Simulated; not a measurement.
# GaH4+ (singlet): r2SCAN0, wB97M-V, HSE06 over a scan of the scale of all distances, cc-pVDZ, part 2 of 3

Gaussian basis; cc-pVDZ, all electrons in the functionals. The steps go on from the part before.

## (13) wB97M-V, 1.309

File in.yaml:

```yaml
crystal:
  periodic: [false, false, false]
  atoms:
    - {symbol: Ga, position_ang: [0.000000, 0.000000, -0.072248]}
    - {symbol: H, position_ang: [0.000000, 1.990561, -0.259070]}
    - {symbol: H, position_ang: [0.000000, 0.500721, 2.757919]}
    - {symbol: H, position_ang: [0.000000, -1.990561, -0.259070]}
    - {symbol: H, position_ang: [0.000000, -0.500721, 2.757919]}
basis:
  gaussian: {orbitals: cc-pVDZ}
total_charge: 1
magnetization: {spin_polarized: true, initial_magnetization: 0}
hamiltonian: {xc: {name: wB97M-V}}
output: {forces: true, orbitals: {seedname: orbitals}}
```

The run is started by

```sh
> dft run in.yaml --threads 1 --pin off --events-out ev --progress --plain --max-ram 2393MiB
```

Log:

```text
Functional definition: wB97M-V
  name "wB97M-V"
  cite "Mardirossian & Head-Gordon, J. Chem. Phys. 144, 214110 (2016) doi:10.1063/1.4952647"
  cite "Becke, J. Chem. Phys. 107, 8554 (1997) doi:10.1063/1.475007"
  cite "Vydrov & Van Voorhis, J. Chem. Phys. 133, 244103 (2010) doi:10.1063/1.3521275"
  # Of w^i u^j: cxij and so on, Table III.
  parameter omega = 0.3/bohr
  parameter cx = 0.15
  parameter cx01 = 1.007
  parameter cx10 = 0.259
  parameter css00 = 0.443
  parameter css04 = -1.437
  parameter css10 = -4.535
  parameter css20 = -3.390
  parameter css43 = 4.278
  parameter cos00 = 1.000
  parameter cos10 = 1.358
  parameter cos20 = 2.924
  parameter cos21 = -8.812
  parameter cos60 = -1.390
  parameter cos61 = 9.142
  parameter b = 6.0
  parameter c = 0.01
  gx(w, u) = 1 - cx + cx01*u + cx10*w
  gss(w, u) = css00 + css04*u^4 + css10*w + css20*w^2 + css43*w^4*u^3
  gos(w, u) = cos00 + cos10*w + (cos20 + cos21*u)*w^2 + (cos60 + cos61*u)*w^6
  exchange = spin_sum(e_x_unif_sr(omega)*gx(b97_w, b97_u_x)) + cx*exact_x_sr(omega) + exact_x_lr(omega)
  correlation = spin_sum(e_c_pw_mod_same_spin*gss(b97_w, b97_u_same))
      + integral(e_c_pw_mod_opposite_spin*gos(b97_w_opposite, b97_u_opposite)) + vv10(b, c)
495 factors; integrals over basis functions are off by at most 1.2e-3 eV
162 factors; integrals over basis functions are off by at most 1.8e-5 eV
mean field evaluation 1: about -52426.5386 eV, gradient 4.5e0 eV
mean field evaluation 2: about -52426.7609 eV, gradient 1.3e0 eV
mean field evaluation 4: about -52426.7898 eV, gradient 4.5e-1 eV
mean field evaluation 8: about -52426.7922 eV, gradient 1.2e-3 eV
mean field evaluation 16: about -52426.7495 eV, gradient 4.8e-1 eV
mean field -52426.79223142 eV, -1926.6490783484 hartree, gradient 2.9e-5 eV, S^2 0.000000; 1 other end points of the search recorded, 0 dependent functions left out
the calculation of the forces begins
reference -52426.79227484 eV, -1926.6490799444 hartree; 17, 17 occupied and 30, 30 virtual orbitals, 495 factors
Total energy: -52426.79227484 eV, -1926.6490799444 hartree
Atom 0 at     0.000000     0.000000    -0.072248 Å, force    -0.000000    -0.000000    -0.376911 eV/Å
Atom 1 at     0.000000     1.990561    -0.259070 Å, force     0.000000    -3.014648     0.339131 eV/Å
Atom 2 at     0.000000     0.500721     2.757919 Å, force     0.000000    -4.067283    -0.150676 eV/Å
Atom 3 at     0.000000    -1.990561    -0.259070 Å, force    -0.000000     3.014648     0.339131 eV/Å
Atom 4 at     0.000000    -0.500721     2.757919 Å, force     0.000000     4.067283    -0.150676 eV/Å
Dipole moment:    -0.000000     0.000000     0.065803 e Å
```

It took 7.5 s on 1 thread of Arm Neoverse V2, shared host.

From the report: ⟨S²⟩ of the determinant 0.000 (pure singlet: 0.00).

From 1.000: +264.5 kJ/mol.

## (14) wB97M-V, 1.496

File in.yaml:

```yaml
crystal:
  periodic: [false, false, false]
  atoms:
    - {symbol: Ga, position_ang: [0.000000, 0.000000, -0.082570]}
    - {symbol: H, position_ang: [0.000000, 2.274927, -0.296080]}
    - {symbol: H, position_ang: [0.000000, 0.572253, 3.151908]}
    - {symbol: H, position_ang: [0.000000, -2.274927, -0.296080]}
    - {symbol: H, position_ang: [0.000000, -0.572253, 3.151908]}
basis:
  gaussian: {orbitals: cc-pVDZ}
total_charge: 1
magnetization: {spin_polarized: true, initial_magnetization: 0}
hamiltonian: {xc: {name: wB97M-V}}
output: {forces: true, orbitals: {seedname: orbitals}}
```

Launched as before.

Log:

```text
Functional definition: wB97M-V
  name "wB97M-V"
  cite "Mardirossian & Head-Gordon, J. Chem. Phys. 144, 214110 (2016) doi:10.1063/1.4952647"
  cite "Becke, J. Chem. Phys. 107, 8554 (1997) doi:10.1063/1.475007"
  cite "Vydrov & Van Voorhis, J. Chem. Phys. 133, 244103 (2010) doi:10.1063/1.3521275"
  # Of w^i u^j: cxij and so on, Table III.
  parameter omega = 0.3/bohr
  parameter cx = 0.15
  parameter cx01 = 1.007
  parameter cx10 = 0.259
  parameter css00 = 0.443
  parameter css04 = -1.437
  parameter css10 = -4.535
  parameter css20 = -3.390
  parameter css43 = 4.278
  parameter cos00 = 1.000
  parameter cos10 = 1.358
  parameter cos20 = 2.924
  parameter cos21 = -8.812
  parameter cos60 = -1.390
  parameter cos61 = 9.142
  parameter b = 6.0
  parameter c = 0.01
  gx(w, u) = 1 - cx + cx01*u + cx10*w
  gss(w, u) = css00 + css04*u^4 + css10*w + css20*w^2 + css43*w^4*u^3
  gos(w, u) = cos00 + cos10*w + (cos20 + cos21*u)*w^2 + (cos60 + cos61*u)*w^6
  exchange = spin_sum(e_x_unif_sr(omega)*gx(b97_w, b97_u_x)) + cx*exact_x_sr(omega) + exact_x_lr(omega)
  correlation = spin_sum(e_c_pw_mod_same_spin*gss(b97_w, b97_u_same))
      + integral(e_c_pw_mod_opposite_spin*gos(b97_w_opposite, b97_u_opposite)) + vv10(b, c)
497 factors; integrals over basis functions are off by at most 1.3e-3 eV
162 factors; integrals over basis functions are off by at most 2.3e-5 eV
mean field evaluation 1: about -52424.1043 eV, gradient 4.0e0 eV
mean field evaluation 2: about -52424.3211 eV, gradient 1.3e0 eV
mean field evaluation 4: about -52424.3534 eV, gradient 4.9e-1 eV
mean field evaluation 8: about -52424.3579 eV, gradient 1.9e-3 eV
mean field evaluation 16: about -52424.4968 eV, gradient 9.4e-1 eV
mean field evaluation 32: about -52424.8241 eV, gradient 1.4e-1 eV
mean field evaluation 64: about -52424.3459 eV, gradient 1.5e-1 eV
mean field -52424.82577846 eV, -1926.5768125352 hartree, gradient 1.9e-5 eV, S^2 0.756474; 5 other end points of the search recorded, 0 dependent functions left out
the calculation of the forces begins
reference -52424.82582225 eV, -1926.5768141443 hartree; 17, 17 occupied and 30, 30 virtual orbitals, 497 factors
Total energy: -52424.82582225 eV, -1926.5768141443 hartree
Atom 0 at     0.000000     0.000000    -0.082570 Å, force     0.000000    -0.000000    -0.092388 eV/Å
Atom 1 at     0.000000     2.274927    -0.296080 Å, force     0.000000    -1.120689     0.126815 eV/Å
Atom 2 at     0.000000     0.572253     3.151908 Å, force     0.000000    -4.732885    -0.080621 eV/Å
Atom 3 at     0.000000    -2.274927    -0.296080 Å, force    -0.000000     1.120689     0.126815 eV/Å
Atom 4 at     0.000000    -0.572253     3.151908 Å, force    -0.000000     4.732885    -0.080621 eV/Å
Dipole moment:    -0.000000    -0.000000    -0.055639 e Å
```

Run time: 17 s. Hardware: 1 thread of Arm Neoverse V2, shared host.

From the report: ⟨S²⟩ of the determinant 0.756 (pure singlet: 0.00). The determinant is far from a pure spin state, so its energy mixes those of several spin states (harmless only where they are near-degenerate, as at dissociation).

From 1.000: +454.2 kJ/mol.

## (15) wB97M-V, 1.735

File in.yaml:

```yaml
crystal:
  periodic: [false, false, false]
  atoms:
    - {symbol: Ga, position_ang: [0.000000, 0.000000, -0.095761]}
    - {symbol: H, position_ang: [0.000000, 2.638368, -0.343382]}
    - {symbol: H, position_ang: [0.000000, 0.663676, 3.655455]}
    - {symbol: H, position_ang: [0.000000, -2.638368, -0.343382]}
    - {symbol: H, position_ang: [0.000000, -0.663676, 3.655455]}
basis:
  gaussian: {orbitals: cc-pVDZ}
total_charge: 1
magnetization: {spin_polarized: true, initial_magnetization: 0}
hamiltonian: {xc: {name: wB97M-V}}
output: {orbitals: {seedname: orbitals}}
```

Same command.

Log:

```text
Functional definition: wB97M-V
  name "wB97M-V"
  cite "Mardirossian & Head-Gordon, J. Chem. Phys. 144, 214110 (2016) doi:10.1063/1.4952647"
  cite "Becke, J. Chem. Phys. 107, 8554 (1997) doi:10.1063/1.475007"
  cite "Vydrov & Van Voorhis, J. Chem. Phys. 133, 244103 (2010) doi:10.1063/1.3521275"
  # Of w^i u^j: cxij and so on, Table III.
  parameter omega = 0.3/bohr
  parameter cx = 0.15
  parameter cx01 = 1.007
  parameter cx10 = 0.259
  parameter css00 = 0.443
  parameter css04 = -1.437
  parameter css10 = -4.535
  parameter css20 = -3.390
  parameter css43 = 4.278
  parameter cos00 = 1.000
  parameter cos10 = 1.358
  parameter cos20 = 2.924
  parameter cos21 = -8.812
  parameter cos60 = -1.390
  parameter cos61 = 9.142
  parameter b = 6.0
  parameter c = 0.01
  gx(w, u) = 1 - cx + cx01*u + cx10*w
  gss(w, u) = css00 + css04*u^4 + css10*w + css20*w^2 + css43*w^4*u^3
  gos(w, u) = cos00 + cos10*w + (cos20 + cos21*u)*w^2 + (cos60 + cos61*u)*w^6
  exchange = spin_sum(e_x_unif_sr(omega)*gx(b97_w, b97_u_x)) + cx*exact_x_sr(omega) + exact_x_lr(omega)
  correlation = spin_sum(e_c_pw_mod_same_spin*gss(b97_w, b97_u_same))
      + integral(e_c_pw_mod_opposite_spin*gos(b97_w_opposite, b97_u_opposite)) + vv10(b, c)
497 factors; integrals over basis functions are off by at most 8.1e-4 eV
162 factors; integrals over basis functions are off by at most 2.0e-5 eV
mean field evaluation 1: about -52421.4166 eV, gradient 3.4e0 eV
mean field evaluation 2: about -52421.6084 eV, gradient 1.1e0 eV
mean field evaluation 4: about -52421.6371 eV, gradient 4.9e-1 eV
mean field evaluation 8: about -52421.6442 eV, gradient 4.6e-3 eV
mean field evaluation 16: about -52421.6442 eV, gradient 1.6e-5 eV
mean field evaluation 32: about -52423.4725 eV, gradient 4.4e-1 eV
mean field -52423.47765409 eV, -1926.5272698786 hartree, gradient 4.9e-5 eV, S^2 0.975284; 4 other end points of the search recorded, 0 dependent functions left out
reference -52423.47769944 eV, -1926.5272715449 hartree; 17, 17 occupied and 30, 30 virtual orbitals, 497 factors
Total energy: -52423.47769944 eV, -1926.5272715449 hartree
```

It took 14 s on 1 thread of Arm Neoverse V2, shared host.

From the report: ⟨S²⟩ of the determinant 0.975 (pure singlet: 0.00). The determinant is far from a pure spin state, so its energy mixes those of several spin states (harmless only where they are near-degenerate, as at dissociation).

From 1.000: +584.3 kJ/mol.

## (16) wB97M-V, 1.998

File in.yaml:

```yaml
crystal:
  periodic: [false, false, false]
  atoms:
    - {symbol: Ga, position_ang: [0.000000, 0.000000, -0.110277]}
    - {symbol: H, position_ang: [0.000000, 3.038305, -0.395433]}
    - {symbol: H, position_ang: [0.000000, 0.764279, 4.209567]}
    - {symbol: H, position_ang: [0.000000, -3.038305, -0.395433]}
    - {symbol: H, position_ang: [0.000000, -0.764279, 4.209567]}
basis:
  gaussian: {orbitals: cc-pVDZ}
total_charge: 1
magnetization: {spin_polarized: true, initial_magnetization: 0}
hamiltonian: {xc: {name: wB97M-V}}
output: {orbitals: {seedname: orbitals}}
```

The command is unchanged.

Log:

```text
Functional definition: wB97M-V
  name "wB97M-V"
  cite "Mardirossian & Head-Gordon, J. Chem. Phys. 144, 214110 (2016) doi:10.1063/1.4952647"
  cite "Becke, J. Chem. Phys. 107, 8554 (1997) doi:10.1063/1.475007"
  cite "Vydrov & Van Voorhis, J. Chem. Phys. 133, 244103 (2010) doi:10.1063/1.3521275"
  # Of w^i u^j: cxij and so on, Table III.
  parameter omega = 0.3/bohr
  parameter cx = 0.15
  parameter cx01 = 1.007
  parameter cx10 = 0.259
  parameter css00 = 0.443
  parameter css04 = -1.437
  parameter css10 = -4.535
  parameter css20 = -3.390
  parameter css43 = 4.278
  parameter cos00 = 1.000
  parameter cos10 = 1.358
  parameter cos20 = 2.924
  parameter cos21 = -8.812
  parameter cos60 = -1.390
  parameter cos61 = 9.142
  parameter b = 6.0
  parameter c = 0.01
  gx(w, u) = 1 - cx + cx01*u + cx10*w
  gss(w, u) = css00 + css04*u^4 + css10*w + css20*w^2 + css43*w^4*u^3
  gos(w, u) = cos00 + cos10*w + (cos20 + cos21*u)*w^2 + (cos60 + cos61*u)*w^6
  exchange = spin_sum(e_x_unif_sr(omega)*gx(b97_w, b97_u_x)) + cx*exact_x_sr(omega) + exact_x_lr(omega)
  correlation = spin_sum(e_c_pw_mod_same_spin*gss(b97_w, b97_u_same))
      + integral(e_c_pw_mod_opposite_spin*gos(b97_w_opposite, b97_u_opposite)) + vv10(b, c)
497 factors; integrals over basis functions are off by at most 1.3e-3 eV
162 factors; integrals over basis functions are off by at most 2.8e-5 eV
mean field evaluation 1: about -52419.1994 eV, gradient 2.9e0 eV
mean field evaluation 2: about -52419.3745 eV, gradient 9.8e-1 eV
mean field evaluation 4: about -52419.3959 eV, gradient 4.1e-1 eV
mean field evaluation 8: about -52419.4029 eV, gradient 1.1e-1 eV
mean field evaluation 16: about -52419.4031 eV, gradient 4.1e-5 eV
mean field evaluation 32: about -52422.4003 eV, gradient 2.0e-5 eV
mean field evaluation 64: about -52422.4003 eV, gradient 4.5e-6 eV
mean field -52422.40025447 eV, -1926.4876761727 hartree, gradient 7.6e-6 eV, S^2 0.997141; 6 other end points of the search recorded, 0 dependent functions left out
reference -52422.40030297 eV, -1926.4876779552 hartree; 17, 17 occupied and 30, 30 virtual orbitals, 497 factors
Total energy: -52422.40030297 eV, -1926.4876779552 hartree
```

Wall time 25 s (1 thread of Arm Neoverse V2, shared host).

From the report: ⟨S²⟩ of the determinant 0.997 (pure singlet: 0.00). The determinant is far from a pure spin state, so its energy mixes those of several spin states (harmless only where they are near-degenerate, as at dissociation).

From 1.000: +688.2 kJ/mol.

## (17) wB97M-V, 2.358

File in.yaml:

```yaml
crystal:
  periodic: [false, false, false]
  atoms:
    - {symbol: Ga, position_ang: [0.000000, 0.000000, -0.130147]}
    - {symbol: H, position_ang: [0.000000, 3.585747, -0.466683]}
    - {symbol: H, position_ang: [0.000000, 0.901987, 4.968047]}
    - {symbol: H, position_ang: [0.000000, -3.585747, -0.466683]}
    - {symbol: H, position_ang: [0.000000, -0.901987, 4.968047]}
basis:
  gaussian: {orbitals: cc-pVDZ}
total_charge: 1
magnetization: {spin_polarized: true, initial_magnetization: 0}
hamiltonian: {xc: {name: wB97M-V}}
output: {orbitals: {seedname: orbitals}}
```

Launched as before.

Log:

```text
Functional definition: wB97M-V
  name "wB97M-V"
  cite "Mardirossian & Head-Gordon, J. Chem. Phys. 144, 214110 (2016) doi:10.1063/1.4952647"
  cite "Becke, J. Chem. Phys. 107, 8554 (1997) doi:10.1063/1.475007"
  cite "Vydrov & Van Voorhis, J. Chem. Phys. 133, 244103 (2010) doi:10.1063/1.3521275"
  # Of w^i u^j: cxij and so on, Table III.
  parameter omega = 0.3/bohr
  parameter cx = 0.15
  parameter cx01 = 1.007
  parameter cx10 = 0.259
  parameter css00 = 0.443
  parameter css04 = -1.437
  parameter css10 = -4.535
  parameter css20 = -3.390
  parameter css43 = 4.278
  parameter cos00 = 1.000
  parameter cos10 = 1.358
  parameter cos20 = 2.924
  parameter cos21 = -8.812
  parameter cos60 = -1.390
  parameter cos61 = 9.142
  parameter b = 6.0
  parameter c = 0.01
  gx(w, u) = 1 - cx + cx01*u + cx10*w
  gss(w, u) = css00 + css04*u^4 + css10*w + css20*w^2 + css43*w^4*u^3
  gos(w, u) = cos00 + cos10*w + (cos20 + cos21*u)*w^2 + (cos60 + cos61*u)*w^6
  exchange = spin_sum(e_x_unif_sr(omega)*gx(b97_w, b97_u_x)) + cx*exact_x_sr(omega) + exact_x_lr(omega)
  correlation = spin_sum(e_c_pw_mod_same_spin*gss(b97_w, b97_u_same))
      + integral(e_c_pw_mod_opposite_spin*gos(b97_w_opposite, b97_u_opposite)) + vv10(b, c)
494 factors; integrals over basis functions are off by at most 1.2e-3 eV
162 factors; integrals over basis functions are off by at most 6.5e-5 eV
mean field evaluation 1: about -52417.1092 eV, gradient 2.8e0 eV
mean field evaluation 2: about -52417.3011 eV, gradient 8.6e-1 eV
mean field evaluation 4: about -52417.3189 eV, gradient 3.3e-1 eV
mean field evaluation 8: about -52417.3235 eV, gradient 3.3e-2 eV
mean field evaluation 16: about -52417.3236 eV, gradient 6.0e-5 eV
mean field evaluation 32: about -52421.4347 eV, gradient 7.3e-2 eV
mean field evaluation 64: about -52421.4350 eV, gradient 1.0e-4 eV
mean field evaluation 96: about -52420.2061 eV, gradient 2.5e0 eV
mean field -52421.43503611 eV, -1926.4522050523 hartree, gradient 1.7e-5 eV, S^2 1.493376; 6 other end points of the search recorded, 0 dependent functions left out
reference -52421.43509257 eV, -1926.4522071269 hartree; 17, 17 occupied and 30, 30 virtual orbitals, 494 factors
Total energy: -52421.43509257 eV, -1926.4522071269 hartree
```

Wall time 21 s (1 thread of Arm Neoverse V2, shared host).

From the report: ⟨S²⟩ of the determinant 1.493 (pure singlet: 0.00). The determinant is far from a pure spin state, so its energy mixes those of several spin states (harmless only where they are near-degenerate, as at dissociation).

From 1.000: +781.4 kJ/mol.

## (18) HSE06, 0.880

File in.yaml:

```yaml
crystal:
  periodic: [false, false, false]
  atoms:
    - {symbol: Ga, position_ang: [0.000000, 0.000000, -0.048570]}
    - {symbol: H, position_ang: [0.000000, 1.338192, -0.174165]}
    - {symbol: H, position_ang: [0.000000, 0.336619, 1.854064]}
    - {symbol: H, position_ang: [0.000000, -1.338192, -0.174165]}
    - {symbol: H, position_ang: [0.000000, -0.336619, 1.854064]}
basis:
  gaussian: {orbitals: cc-pVDZ}
total_charge: 1
hamiltonian: {xc: {name: HSE06}}
```

Same command.

Log, shortened:

```text
Functional definition: HSE06
  name "HSE06"
  cite "Heyd, Scuseria & Ernzerhof, J. Chem. Phys. 118, 8207 (2003) doi:10.1063/1.1564060"
  cite "Krukau, Vydrov, Izmaylov & Scuseria, J. Chem. Phys. 125, 224106 (2006) doi:10.1063/1.2404663"
  cite "Heyd & Scuseria, J. Chem. Phys. 120, 7274 (2004) doi:10.1063/1.1668634"
  cite "Ernzerhof & Perdew, J. Chem. Phys. 109, 3313 (1998) doi:10.1063/1.476928"
[...]
492 factors; integrals over basis functions are off by at most 1.1e-3 eV
49 factors; integrals over basis functions are off by at most 9.0e-7 eV
[...]
mean field -52424.74889756 eV, -1926.5739872141 hartree, gradient 3.0e-5 eV, S^2 0.000000; 0 other end points of the search recorded, 0 dependent functions left out
reference -52424.74893272 eV, -1926.5739885065 hartree; 17, 17 occupied and 30, 30 virtual orbitals, 492 factors
Total energy: -52424.74893272 eV, -1926.5739885065 hartree
```

It took 0.87 s on 1 thread of Arm Neoverse V2, shared host.

## (19) HSE06, 1.000

File in.yaml:

```yaml
crystal:
  periodic: [false, false, false]
  atoms:
    - {symbol: Ga, position_ang: [0.000000, 0.000000, -0.055194]}
    - {symbol: H, position_ang: [0.000000, 1.520673, -0.197915]}
    - {symbol: H, position_ang: [0.000000, 0.382522, 2.106890]}
    - {symbol: H, position_ang: [0.000000, -1.520673, -0.197915]}
    - {symbol: H, position_ang: [0.000000, -0.382522, 2.106890]}
basis:
  gaussian: {orbitals: cc-pVDZ}
total_charge: 1
hamiltonian: {xc: {name: HSE06}}
```

Same command.

Log, shortened:

```text
Functional definition: HSE06
  name "HSE06"
  cite "Heyd, Scuseria & Ernzerhof, J. Chem. Phys. 118, 8207 (2003) doi:10.1063/1.1564060"
  cite "Krukau, Vydrov, Izmaylov & Scuseria, J. Chem. Phys. 125, 224106 (2006) doi:10.1063/1.2404663"
  cite "Heyd & Scuseria, J. Chem. Phys. 120, 7274 (2004) doi:10.1063/1.1668634"
  cite "Ernzerhof & Perdew, J. Chem. Phys. 109, 3313 (1998) doi:10.1063/1.476928"
[...]
492 factors; integrals over basis functions are off by at most 1.5e-3 eV
49 factors; integrals over basis functions are off by at most 1.2e-6 eV
[...]
mean field -52425.83790935 eV, -1926.6140076592 hartree, gradient 6.7e-5 eV, S^2 0.000000; 0 other end points of the search recorded, 0 dependent functions left out
reference -52425.83794405 eV, -1926.6140089347 hartree; 17, 17 occupied and 30, 30 virtual orbitals, 492 factors
Total energy: -52425.83794405 eV, -1926.6140089347 hartree
```

Run time: 0.87 s. Hardware: 1 thread of Arm Neoverse V2, shared host.

## (20) HSE06, 1.115

File in.yaml:

```yaml
crystal:
  periodic: [false, false, false]
  atoms:
    - {symbol: Ga, position_ang: [0.000000, 0.000000, -0.061541]}
    - {symbol: H, position_ang: [0.000000, 1.695550, -0.220675]}
    - {symbol: H, position_ang: [0.000000, 0.426512, 2.349183]}
    - {symbol: H, position_ang: [0.000000, -1.695550, -0.220675]}
    - {symbol: H, position_ang: [0.000000, -0.426512, 2.349183]}
basis:
  gaussian: {orbitals: cc-pVDZ}
total_charge: 1
hamiltonian: {xc: {name: HSE06}}
```

Same command.

Log, shortened:

```text
Functional definition: HSE06
  name "HSE06"
  cite "Heyd, Scuseria & Ernzerhof, J. Chem. Phys. 118, 8207 (2003) doi:10.1063/1.1564060"
  cite "Krukau, Vydrov, Izmaylov & Scuseria, J. Chem. Phys. 125, 224106 (2006) doi:10.1063/1.2404663"
  cite "Heyd & Scuseria, J. Chem. Phys. 120, 7274 (2004) doi:10.1063/1.1668634"
  cite "Ernzerhof & Perdew, J. Chem. Phys. 109, 3313 (1998) doi:10.1063/1.476928"
[...]
494 factors; integrals over basis functions are off by at most 1.0e-3 eV
49 factors; integrals over basis functions are off by at most 1.6e-6 eV
[...]
mean field -52425.35111463 eV, -1926.5961182835 hartree, gradient 2.4e-5 eV, S^2 0.000000; 0 other end points of the search recorded, 0 dependent functions left out
reference -52425.35114921 eV, -1926.5961195542 hartree; 17, 17 occupied and 30, 30 virtual orbitals, 494 factors
Total energy: -52425.35114921 eV, -1926.5961195542 hartree
```

Run time: 0.87 s. Hardware: 1 thread of Arm Neoverse V2, shared host.

From 1.000: +47.0 kJ/mol.

## (21) HSE06, 1.309

File in.yaml:

```yaml
crystal:
  periodic: [false, false, false]
  atoms:
    - {symbol: Ga, position_ang: [0.000000, 0.000000, -0.072248]}
    - {symbol: H, position_ang: [0.000000, 1.990561, -0.259070]}
    - {symbol: H, position_ang: [0.000000, 0.500721, 2.757919]}
    - {symbol: H, position_ang: [0.000000, -1.990561, -0.259070]}
    - {symbol: H, position_ang: [0.000000, -0.500721, 2.757919]}
basis:
  gaussian: {orbitals: cc-pVDZ}
total_charge: 1
magnetization: {spin_polarized: true, initial_magnetization: 0}
hamiltonian: {xc: {name: HSE06}}
```

The command is unchanged.

Log, shortened:

```text
Functional definition: HSE06
  name "HSE06"
  cite "Heyd, Scuseria & Ernzerhof, J. Chem. Phys. 118, 8207 (2003) doi:10.1063/1.1564060"
  cite "Krukau, Vydrov, Izmaylov & Scuseria, J. Chem. Phys. 125, 224106 (2006) doi:10.1063/1.2404663"
  cite "Heyd & Scuseria, J. Chem. Phys. 120, 7274 (2004) doi:10.1063/1.1668634"
  cite "Ernzerhof & Perdew, J. Chem. Phys. 109, 3313 (1998) doi:10.1063/1.476928"
[...]
495 factors; integrals over basis functions are off by at most 1.2e-3 eV
49 factors; integrals over basis functions are off by at most 2.6e-6 eV
[...]
mean field -52423.23536151 eV, -1926.5183657903 hartree, gradient 3.1e-6 eV, S^2 0.000000; 1 other end points of the search recorded, 0 dependent functions left out
reference -52423.23539738 eV, -1926.5183671086 hartree; 17, 17 occupied and 30, 30 virtual orbitals, 495 factors
Total energy: -52423.23539738 eV, -1926.5183671086 hartree
```

Wall time 1.9 s (1 thread of Arm Neoverse V2, shared host).

From the report: ⟨S²⟩ of the determinant 0.000 (pure singlet: 0.00).

From 1.000: +251.1 kJ/mol.

[end of part 2 of 3]
